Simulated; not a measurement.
# BeSnAs4: one candidate of a structure search, part 2 of 2

Where does this trial cell of BeSnAs4 go when cell and atoms are let free?

DFT PBE, scalar-relativistic, plane waves, PAW. The steps go on from the part before.

### Step 4. Relaxation on the finer mesh

The end of the coarse run is made exact in the group found at a tolerance of 0.06 Å and reduced to its primitive cell.

input.yaml

```yaml
crystal:
  lattice:
    - [0.0, 3.9472788182, 3.9472788182]
    - [3.9472788182, 0.0, 3.9472788182]
    - [3.9472788182, 3.9472788182, 0.0]
  atoms:
    - { symbol: Be, position: [0.75, 0.75, 0.75] }
    - { symbol: Sn, position: [0.0, 0.0, 0.0] }
    - { symbol: As, position: [0.3753217909, 0.3753217909, 0.3753217909] }
    - { symbol: As, position: [0.3753217909, 0.8740346272, 0.3753217909] }
    - { symbol: As, position: [0.3753217909, 0.3753217909, 0.8740346272] }
    - { symbol: As, position: [0.8740346272, 0.3753217909, 0.3753217909] }
basis:
  ecutwfc: 420
kpoints:
  mp_grid: { grid: [8, 8, 8] }
hamiltonian:
  xc: pbe
scf:
  occupations: { method: gaussian, width: 0.1 }
output:
  forces: true
  stress: true
  eigenvalues: true
relax:
  adjacent_minimum: "off"
  f_tol: 0.01
  max_steps: 80
  cell: { stress_tol: 0.05 }
```

On the command line:

```sh
$ dft run input.yaml --threads 1 --pin off --max-ram 2048MiB --backend cpu --events-out ev --progress --plain --runs-dir out
```

The log of the run:

```text
Warning: RAYON_NUM_THREADS=1 ignored (pool sized by the plan → 1); use --threads N
Engine: dft, x86_64-unknown-linux-gnu
Pseudopotentials: kind: paw
Pseudopotential: Be, paw, valence charge 2, recommended cutoff 420 eV (normal), Be.paw
Pseudopotential: Sn, paw, valence charge 14, recommended cutoff 420 eV (normal), Sn.paw
Pseudopotential: As, paw, valence charge 15, recommended cutoff 420 eV (normal), As.paw
Functional definition: PBE
  parameter kappa = 0.804
  parameter beta = 0.06672455060314922
  exchange = pbe_x(kappa = kappa, mu = beta*pi^2/3)
  correlation = pbe_c(beta = beta)
Crystal: 6 atoms, lattice volume = 123.005 Å³
Basis set: ecut = 420 eV, 2421 PW (Γ), exchange–correlation on 80×80×80 points (8 copies of the dense FFT grid, shifted against one another)
Bands: 46, of which v1, the nominal top of the filled ones, is band 38 counted from 1 (37 counted from 0)
Symmetry: 24 space group operations
Space group: F-43m (ITA 216), of the structure as read, at distance tolerance 5.0e-5 Å
k-points: 29 of 512 (time reversal used)
Non-local potential: Be, projectors of the file, l = 0: 2, l = 1: 2, l = 2: 1
Non-local potential: Sn, projectors of the file, l = 0: 2, l = 1: 2, l = 2: 2, l = 3: 2
Non-local potential: As, projectors of the file, l = 0: 2, l = 1: 2, l = 2: 3, l = 3: 1
PAW form: soft (Blöchl's): semilocal exchange-correlation on the pseudo side does not see the compensation charge
PAW one-centre angular grid: Be, 110 points (default); XC on 64 Gauss nodes
PAW one-centre angular grid: Sn, 590 points (default); XC on 64 Gauss nodes
PAW one-centre angular grid: As, 590 points (default); XC on 64 Gauss nodes
Initial density: superposition of atomic densities (neutral atoms: chi_scale 0, normalization atom), corrected by the library's trained network
Initial wavefunctions: pseudopotential atomic-orbital guess
Functional: x = pbe(κ = 0.804, μ = 0.2195149727645171), c = pbe(β = 0.06672455060314922)
SCF iter   1: F=—  HF=-25537.536988 eV  |F-HF|=—  |Δ(HF+E_count)|=         —  Δρ=1.74e-3  dr2=8.32e-3  ethr=1.77e-3  ⟨swp⟩=7.5  Hψ=5188  notcnv=0
preconditioner: auto → Kerker (q_TF=auto, 2.518 Å⁻¹)  [metal: Δε(μ)=0.066 eV  Ē_g=8.002 eV  σ=0.100 eV  W_gap=0.35  n_scr=26 (ndim 8)  ℏωp=17.1 eV  f_vac=0.000  D(μ)=3.57/eV (n_scr^D=26)]
SCF iter   2: F=—  HF=-25537.534704 eV  |F-HF|=—  |Δ(HF+E_count)|=   2.28e-3  Δρ=1.27e-3  dr2=5.02e-3  ethr=1.10e-5  ⟨swp⟩=2.0  Hψ=2026  notcnv=0
SCF iter   3: F=—  HF=-25537.534168 eV  |F-HF|=—  |Δ(HF+E_count)|=   5.36e-4  Δρ=4.38e-4  dr2=2.23e-4  ethr=6.61e-6  ⟨swp⟩=2.0  Hψ=1527  notcnv=0
SCF iter   4: F=—  HF=-25537.533973 eV  |F-HF|=—  |Δ(HF+E_count)|=   1.95e-4  Δρ=1.85e-4  dr2=5.42e-5  ethr=2.94e-7  ⟨swp⟩=2.0  Hψ=2368  notcnv=0
SCF iter   5: F=—  HF=-25537.533944 eV  |F-HF|=—  |Δ(HF+E_count)|=   2.87e-5  Δρ=5.58e-5  dr2=8.82e-6  ethr=7.13e-8  ⟨swp⟩=2.0  Hψ=1797  notcnv=0
SCF iter   6: F=—  HF=-25537.533943 eV  |F-HF|=—  |Δ(HF+E_count)|=   1.73e-6  Δρ=2.24e-5  dr2=1.11e-6  ethr=1.16e-8  ⟨swp⟩=2.9  Hψ=2435  notcnv=0
SCF iter   7: F=-25537.533942 eV  HF=-25537.533942 eV  |F-HF|=3.61e-8  |Δ(HF+E_count)|=   3.70e-7  Δρ=3.96e-6  dr2=4.19e-8  ethr=1.32e-10  ⟨swp⟩=7.3  Hψ=6217  notcnv=0
SCF 1 converged in 7 iterations: F = -25537.533942 eV  dr2 = 4.19e-8
relax step   1: F+E_penalty+E_count = -25537.53394217 eV  Δ(F+E_penalty+E_count) = +0.000e0 eV  max|allowed force component| = 1.123e-2 eV/Å  Δτ_max = 0.0000 Å  P = +1.450 GPa  Ω = 123.005 Å³  (7 SCF iters, dr2 threshold 1.00e-7 eV, accepted)
Crystal: 6 atoms, lattice volume = 127.310 Å³
Basis set: ecut = 420 eV, 2445 PW (Γ), exchange–correlation on 80×80×80 points (8 copies of the dense FFT grid, shifted against one another)
Initial density: handed on by an earlier stage of this run
Initial wavefunctions: those handed on with the density
iter 1 solved again at ethr=8.62e-7 eV; its pass at ethr=3.10e-3 eV (dr2=6.55e-4 eV) is discarded
SCF iter   1: F=—  HF=-25537.542041 eV  |F-HF|=—  |Δ(HF+E_count)|=         —  Δρ=4.83e-4  dr2=5.81e-4  ethr=8.62e-7  ⟨swp⟩=2.0  Hψ=6943  notcnv=0
preconditioner: auto → Kerker (q_TF=auto, 2.504 Å⁻¹)  [metal: Δε(μ)=0.017 eV  Ē_g=7.856 eV  σ=0.100 eV  W_gap=0.09  n_scr=26 (ndim 8)  ℏωp=16.8 eV  f_vac=0.000  D(μ)=3.37/eV (n_scr^D=14)]
SCF iter   2: F=—  HF=-25537.541979 eV  |F-HF|=—  |Δ(HF+E_count)|=   6.25e-5  Δρ=2.97e-4  dr2=2.34e-4  ethr=7.64e-7  ⟨swp⟩=1.0  Hψ=1335  notcnv=0
SCF iter   3: F=—  HF=-25537.541952 eV  |F-HF|=—  |Δ(HF+E_count)|=   2.64e-5  Δρ=5.35e-5  dr2=5.68e-6  ethr=3.08e-7  ⟨swp⟩=2.0  Hψ=1595  notcnv=0
SCF iter   4: F=—  HF=-25537.541950 eV  |F-HF|=—  |Δ(HF+E_count)|=   2.56e-6  Δρ=3.21e-5  dr2=1.78e-6  ethr=7.89e-10  ⟨swp⟩=7.2  Hψ=6063  notcnv=0
SCF iter   5: F=-25537.541949 eV  HF=-25537.541949 eV  |F-HF|=4.71e-8  |Δ(HF+E_count)|=   1.48e-7  Δρ=8.16e-6  dr2=1.43e-7  ethr=7.89e-10  ⟨swp⟩=4.1  Hψ=4140  notcnv=0
SCF 2 converged in 5 iterations: F = -25537.541949 eV  dr2 = 1.43e-7
relax step   2: F+E_penalty+E_count = -25537.54194945 eV  Δ(F+E_penalty+E_count) = -8.007e-3 eV  max|allowed force component| = 8.899e-3 eV/Å  Δτ_max = 0.0019 Å  P = -0.748 GPa  Ω = 127.310 Å³  energy of the carried Pulay correction = -6.883e-4 eV  (5 SCF iters, dr2 threshold 6.00e-7 eV, accepted)
Crystal: 6 atoms, lattice volume = 125.820 Å³
iter 1 solved again at ethr=1.14e-7 eV; its pass at ethr=3.10e-3 eV (dr2=8.63e-5 eV) is discarded
SCF iter   1: F=—  HF=-25537.545868 eV  |F-HF|=—  |Δ(HF+E_count)|=         —  Δρ=1.54e-4  dr2=5.51e-5  ethr=1.14e-7  ⟨swp⟩=3.0  Hψ=6167  notcnv=0
preconditioner: auto → Kerker (q_TF=auto, 2.508 Å⁻¹)  [metal: Δε(μ)=0.042 eV  Ē_g=7.907 eV  σ=0.100 eV  W_gap=0.23  n_scr=26 (ndim 8)  ℏωp=16.9 eV  f_vac=0.000  D(μ)=3.41/eV (n_scr^D=14)]
SCF iter   2: F=—  HF=-25537.545850 eV  |F-HF|=—  |Δ(HF+E_count)|=   1.86e-5  Δρ=9.27e-5  dr2=2.14e-5  ethr=7.24e-8  ⟨swp⟩=1.0  Hψ=1335  notcnv=0
SCF iter   3: F=—  HF=-25537.545848 eV  |F-HF|=—  |Δ(HF+E_count)|=   1.90e-6  Δρ=1.69e-5  dr2=5.14e-7  ethr=7.89e-10  ⟨swp⟩=5.1  Hψ=5932  notcnv=0
SCF iter   4: F=-25537.545848 eV  HF=-25537.545848 eV  |F-HF|=6.15e-8  |Δ(HF+E_count)|=   4.02e-7  Δρ=1.03e-5  dr2=1.75e-7  ethr=6.77e-10  ⟨swp⟩=4.3  Hψ=4915  notcnv=0
SCF 3 converged in 4 iterations: F = -25537.545848 eV  dr2 = 1.75e-7
relax step   3: F+E_penalty+E_count = -25537.54584750 eV  Δ(F+E_penalty+E_count) = -3.898e-3 eV  max|allowed force component| = 6.800e-3 eV/Å  Δτ_max = 0.0002 Å  P = -0.029 GPa  Ω = 125.820 Å³  energy of the carried Pulay correction = -4.527e-4 eV  (4 SCF iters, dr2 threshold 6.00e-7 eV, accepted)
Initial wavefunctions: pseudopotential atomic-orbital guess (no wavefunctions were taken with the density)
iter 1 solved again at ethr=4.22e-7 eV; its pass at ethr=3.10e-3 eV (dr2=3.20e-4 eV) is discarded
SCF iter   1: F=—  HF=-25537.546333 eV  |F-HF|=—  |Δ(HF+E_count)|=         —  Δρ=2.37e-5  dr2=2.77e-7  ethr=4.22e-7  ⟨swp⟩=2.9  Hψ=7960  notcnv=0
eigensolver tolerance schedule: the retry pair's looser diagonalisation over-reported the residual by 1156.48 of it (diagonalisation noise at 0.19 of the residual, at the tolerance the schedule requests for it); recorded, not acted on — ethr = c·dr2/N_el stays at c = 1.0e-1
preconditioner: auto → Kerker (q_TF=auto, 2.508 Å⁻¹)  [metal: Δε(μ)=0.041 eV  Ē_g=7.908 eV  σ=0.100 eV  W_gap=0.23  n_scr=26 (ndim 8)  ℏωp=16.9 eV  f_vac=0.000  D(μ)=3.41/eV (n_scr^D=14)]
SCF iter   2: F=—  HF=-25537.546318 eV  |F-HF|=—  |Δ(HF+E_count)|=   1.46e-5  Δρ=1.41e-5  dr2=1.43e-7  ethr=3.64e-10  ⟨swp⟩=2.4  Hψ=2464  notcnv=0
SCF iter   3: F=—  HF=-25537.546318 eV  |F-HF|=—  |Δ(HF+E_count)|=   3.56e-7  Δρ=6.13e-6  dr2=4.50e-8  ethr=1.88e-10  ⟨swp⟩=1.1  Hψ=1336  notcnv=0
SCF iter   4: F=—  HF=-25537.546318 eV  |F-HF|=—  |Δ(HF+E_count)|=   2.70e-8  Δρ=1.20e-6  dr2=1.80e-9  ethr=5.92e-11  ⟨swp⟩=2.9  Hψ=2424  notcnv=0
SCF iter   5: F=—  HF=-25537.546318 eV  |F-HF|=—  |Δ(HF+E_count)|=   1.89e-9  Δρ=3.62e-7  dr2=1.51e-10  ethr=2.37e-12  ⟨swp⟩=2.3  Hψ=2453  notcnv=0
SCF iter   6: F=-25537.546318 eV  HF=-25537.546318 eV  |F-HF|=0.00e0  |Δ(HF+E_count)|=  6.55e-11  Δρ=8.96e-8  dr2=7.96e-12  ethr=1.00e-12  ⟨swp⟩=4.5  Hψ=4271  notcnv=0
SCF 4 converged in 6 iterations: F = -25537.546318 eV  dr2 = 7.96e-12
relax step   4: F+E_penalty+E_count = -25537.54631829 eV  Δ(F+E_penalty+E_count) = -4.708e-4 eV  max|allowed force component| = 6.804e-3 eV/Å  Δτ_max = 0.0000 Å  P = -0.028 GPa  Ω = 125.820 Å³  stress off target by 2.85e-2 GPa  SCF on the basis re-selected at this cell (its energy is not comparable with the rows above)  (6 SCF iters)
basis re-selected at this cell: Δ(F+E_penalty+E_count) = -4.708e-4 eV, ΔP = +0.001 GPa vs the last step (what re-selecting the basis moved, of the pressure what is left beyond the Pulay correction that the steps carried, after the strain that the cell walked since its last selection, with what the two solves' SCF thresholds leave and, on support functions, any second-order correction that the steps lacked; it is no measure of the basis error at this ecutwfc). This SCF's stress stands 2.85e-2 GPa from its target on what of the cell is left free (relax.cell.stress_tol is 5.00e-2 GPa) and its largest allowed force component is 6.80e-3 eV/Å (relax.f_tol is 1.00e-2 eV/Å): within both
SCF converged after 6 iterations
Free energy (F): -25537.546318 eV
Harris-Foulkes:  -25537.546318 eV  (|F-HF|=0.00e0)
Internal energy: -25537.529283 eV  (E = F + TS)
E sigma→0 (E₀):  -25537.537801 eV
Entropy (-TS):   -0.017035 eV (-2.839 meV/atom)
Fermi energy:    10.236706 eV
--- Per-component energies (eV) ---
  E_band       = -1036.447260
  E_kinetic    = 606.169631
  E_local      = -8328.667962  (includes V_loc(G=0)·N_el)
  E_nonlocal   = -2711.979839
  E_hartree    = 4622.036843
  E_xc         = -716.916860
  E_vxc        = -430.245544  (∫ρ·V_xc dr)
  E_paw        = -11528.577334  (= ΣΔE_a)
  E_vpaw       = 584.202555  (= ΣTr[D̂ρ^β])
  E_aug_tail   = 0.000028  (compensation charges beyond the density's cutoff)
  E_ewald      = -7479.593790
  E_smearing   = -0.017035  (= −TS)
  E_closure    = 0.000000  (closes the sum)
  Σ components = -25537.546318   (vs F -25537.546318, Δ=0.00e0)
--- Forces (eV/Å), atoms counted from 1 ---
  atom   1  Be     0.00000000     0.00000000    -0.00000000
  atom   2  Sn    -0.00000000    -0.00000000     0.00000000
  atom   3  As     0.00680422     0.00680422     0.00680422
  atom   4  As    -0.00680422     0.00680422    -0.00680422
  atom   5  As    -0.00680422    -0.00680422     0.00680422
  atom   6  As     0.00680422    -0.00680422    -0.00680422
  max |Σ_I F_I| component: 4.77e-17 eV/Å
--- Stress (GPa, compression-positive) ---
       -0.028487       0.000000       0.000000
        0.000000      -0.028487       0.000000
        0.000000       0.000000      -0.028487
  P = ⅓ Tr σ = -0.0285 GPa (-0.285 kbar)
--- Band table (eV; the first three rows and the last of 29) ---
  k-point 0: bands = ["-25.9985", "-25.9761", "-25.9761", "-25.9761", "-25.9731", "-25.9731", "-25.9286", "-25.9286", "-25.9286", "-25.9230", "-25.9230", "-25.9230", "-25.9171", "-25.9171", "-25.9171", "-25.9131", "-25.9131", "-25.8950", "-25.8950", "-25.8950", "-11.5374", "-11.5374", "-11.5373", "-11.5373", "-11.5373", "-4.2084", "0.8389", "0.8389", "0.8389", "2.8412", "4.0536", "5.2030", "5.2030", "5.2030", "7.2937", "7.2937", "9.3272", "9.5728", "9.5728", "9.5728", "13.7492", "13.7492", "13.7492", "13.9486", "13.9486", "13.9486"]
  k-point 1: bands = ["-25.9968", "-25.9754", "-25.9750", "-25.9750", "-25.9714", "-25.9714", "-25.9296", "-25.9283", "-25.9283", "-25.9244", "-25.9231", "-25.9231", "-25.9177", "-25.9177", "-25.9171", "-25.9134", "-25.9134", "-25.8971", "-25.8971", "-25.8950", "-11.5375", "-11.5375", "-11.5374", "-11.5372", "-11.5372", "-4.1244", "0.3292", "0.8039", "0.8039", "3.1900", "3.8504", "5.3217", "5.3217", "5.7855", "7.1431", "7.1431", "8.7309", "10.0093", "10.0093", "10.5215", "13.0713", "13.0713", "13.1393", "13.7691", "13.9786", "13.9786"]
  k-point 2: bands = ["-25.9927", "-25.9742", "-25.9742", "-25.9727", "-25.9645", "-25.9645", "-25.9347", "-25.9278", "-25.9278", "-25.9260", "-25.9240", "-25.9240", "-25.9193", "-25.9193", "-25.9171", "-25.9138", "-25.9138", "-25.9024", "-25.9024", "-25.8950", "-11.5377", "-11.5377", "-11.5373", "-11.5368", "-11.5368", "-3.8837", "-0.5606", "0.7248", "0.7248", "3.0392", "4.4270", "5.5191", "5.5191", "6.6930", "7.1170", "7.1170", "8.6671", "10.9556", "10.9556", "11.3790", "11.6930", "11.6930", "12.0954", "13.8182", "14.1800", "14.1800"]
  k-point 28: bands = ["-25.9726", "-25.9711", "-25.9676", "-25.9675", "-25.9481", "-25.9466", "-25.9455", "-25.9436", "-25.9292", "-25.9289", "-25.9260", "-25.9259", "-25.9208", "-25.9207", "-25.9157", "-25.9154", "-25.9153", "-25.9144", "-25.9079", "-25.9077", "-11.5383", "-11.5376", "-11.5372", "-11.5365", "-11.5358", "-2.4925", "-2.4622", "-0.0300", "0.1923", "3.1332", "5.6003", "5.6195", "5.8432", "8.4894", "8.5920", "8.7982", "9.0066", "9.4296", "10.9854", "11.1935", "11.6361", "12.3037", "12.3576", "13.0055", "13.0810", "13.6544"]
--- Relaxed structure (3 steps of the walk, 3 accepted, 1 SCFs on fresh bases) ---
  F+E_penalty+E_count = -25537.54631829 eV   max|allowed force component| = 6.804e-3 eV/Å   (the final SCF, on the basis selected at the relaxed cell)
  cell:  # Å, volume = 125.8200 Å³
    - [-2.1910099741451038e-33, 3.9771611760048766, 3.9771611760048766]
    - [3.9771611760048766, 4.967987732073199e-34, 3.9771611760048766]
    - [3.9771611760048766, 3.9771611760048766, -1.0700281269080741e-33]
  atoms:
    - { symbol: Be, position: [0.75, 0.75, 0.75] }
    - { symbol: Sn, position: [1.1543078404836082e-17, 1.1550517405269176e-17, 1.1585995715027032e-17] }
    - { symbol: As, position: [0.3754738512742994, 0.3754738512742994, 0.3754738512742994] }
    - { symbol: As, position: [0.3754738512742994, 0.8735784461771017, 0.37547385127429944] }
    - { symbol: As, position: [0.3754738512742994, 0.3754738512742994, 0.8735784461771017] }
    - { symbol: As, position: [0.8735784461771017, 0.3754738512742994, 0.37547385127429944] }
```

Run time: 37 s. Hardware: 1 thread of Intel Xeon Platinum 8488C (Sapphire Rapids), shared host; peak memory 0.51 GiB.

The steps of the relaxation:

| step | energy from step 1 (eV/cell) | largest force component (eV/Å) | pressure (GPa) | volume (Å³) |
| --- | --- | --- | --- | --- |
| 1 | 0.0000 | 0.0112 | 1.45 | 123.01 |
| 2 | -0.0080 | 0.0089 | -0.75 | 127.31 |
| 3 | -0.0119 | 0.0068 | -0.03 | 125.82 |
| 4 | -0.0124 | 0.0068 | -0.03 | 125.82 |

Step 1 is the start. Step 4 repeats the geometry before it on a plane-wave basis chosen anew for that cell, so its energy need not be comparable with the rows above.

Lengths and angles in the start's conventional setting:

|  | before | after | change |
| --- | --- | --- | --- |
| a (Å) | 7.895 | 7.954 | +0.8 % |
| b (Å) | 7.895 | 7.954 | +0.8 % |
| c (Å) | 7.895 | 7.954 | +0.8 % |
| volume (Å³/atom) | 20.50 | 20.97 | +2.3 % |
| shortest distance (Å) | 2.784 | 2.802 | +0.6 % |
| space group (0.01 Å) | F-43m | F-43m | same |

Forces and stress were held to the start's 24 operations: a distortion of lower symmetry was not tested.

### Step 5. Variant: ecutrho_ratio 9

Edit input.yaml of step 4 so:

```diff
@@ -14,2 +14,3 @@
   ecutwfc: 420
+  ecutrho_ratio: 9
 kpoints:
@@ -22,4 +23,4 @@
   forces: true
+  eigenvalues: true
   stress: true
-  eigenvalues: true
 relax:
```

On the command line:

```sh
$ dft run input.yaml --threads 1 --pin off --max-ram 2048MiB --backend cpu --events-out ev --progress --plain --runs-dir out
```

The log of the run (excerpt; [...] marks lines left out):

```text
Warning: RAYON_NUM_THREADS=1 ignored (pool sized by the plan → 1); use --threads N
[...]
[... 5 set-up lines as earlier in the session ...]
[...]
Crystal: 6 atoms, lattice volume = 123.005 Å³
Basis set: ecut = 420 eV, 2421 PW (Γ), exchange–correlation on 120×120×120 points (8 copies of the dense FFT grid, shifted against one another)
Bands: 46, of which v1, the nominal top of the filled ones, is band 38 counted from 1 (37 counted from 0)
[... 2 set-up lines as earlier in the session ...]
k-points: 29 of 512 (time reversal used)
[...]
--- Band table (eV; the first three rows and the last of 29) ---
[...]
--- Relaxed structure (3 steps of the walk, 3 accepted, 1 SCFs on fresh bases) ---
  F+E_penalty+E_count = -25537.54632616 eV   max|allowed force component| = 6.804e-3 eV/Å   (the final SCF, on the basis selected at the relaxed cell)
  cell:  # Å, volume = 125.8200 Å³
    - [-1.1209818472370299e-33, 3.977161377843621, 3.977161377843621]
    - [3.977161377843621, 1.9362413725003242e-33, 3.977161377843621]
    - [3.977161377843621, 3.977161377843621, 8.152595252632943e-34]
  atoms:
    - { symbol: Be, position: [0.7499999999999999, 0.7499999999999999, 0.7499999999999999] }
    - { symbol: Sn, position: [1.1586281830428308e-17, 1.156968713715447e-17, 1.1541075597027167e-17] }
    - { symbol: As, position: [0.3754738455038963, 0.3754738455038963, 0.3754738455038963] }
    - { symbol: As, position: [0.3754738455038963, 0.8735784634883111, 0.3754738455038963] }
    - { symbol: As, position: [0.3754738455038963, 0.3754738455038963, 0.8735784634883111] }
    - { symbol: As, position: [0.8735784634883111, 0.3754738455038963, 0.3754738455038963] }
```

Wall time 39 s (1 thread of Intel Xeon Platinum 8488C (Sapphire Rapids), shared host); peak memory 0.63 GiB.

| run | ending | energy change | pressure (GPa) | gap (eV) | force (eV/Å) | cycles | time |
| --- | --- | --- | --- | --- | --- | --- | --- |
| step 4 | converged | 0 | 0.0 | 0.00 | 0.01 | - | 37 s |
| variant | converged | 0.0 meV/atom | 0.0 | 0.00 | 0.01 | - | 39 s |

Changing the numerical grids leaves the energy as it was (0.0 meV/atom).

### Step 6. Summary of results

What follows sums up all 2 parts. Changes of volume or cell count from the first structure of part 1.

```
                              quantity                                                                      value
symmetry at the end (tolerance 0.05 Å)                                                space group F-43m (No. 216)
                     conventional cell  a = 7.954 Å, b = 7.954 Å, c = 7.954 Å, α = 90.00°, β = 90.00°, γ = 90.00°
                                volume                                                              20.97 Å³/atom
     energy over the elements, grey Sn                                                              +0.66 eV/atom
                       gap on the mesh                                                               none (metal)
```

In words: The space group F-43m (No. 216) is kept, and the volume per atom shrinks by 12.0 % from the first guess. The formation energy is positive, so the separate elements lie lower. No finished test with a distortion of lower symmetry is shown, so the end may be a saddle point.
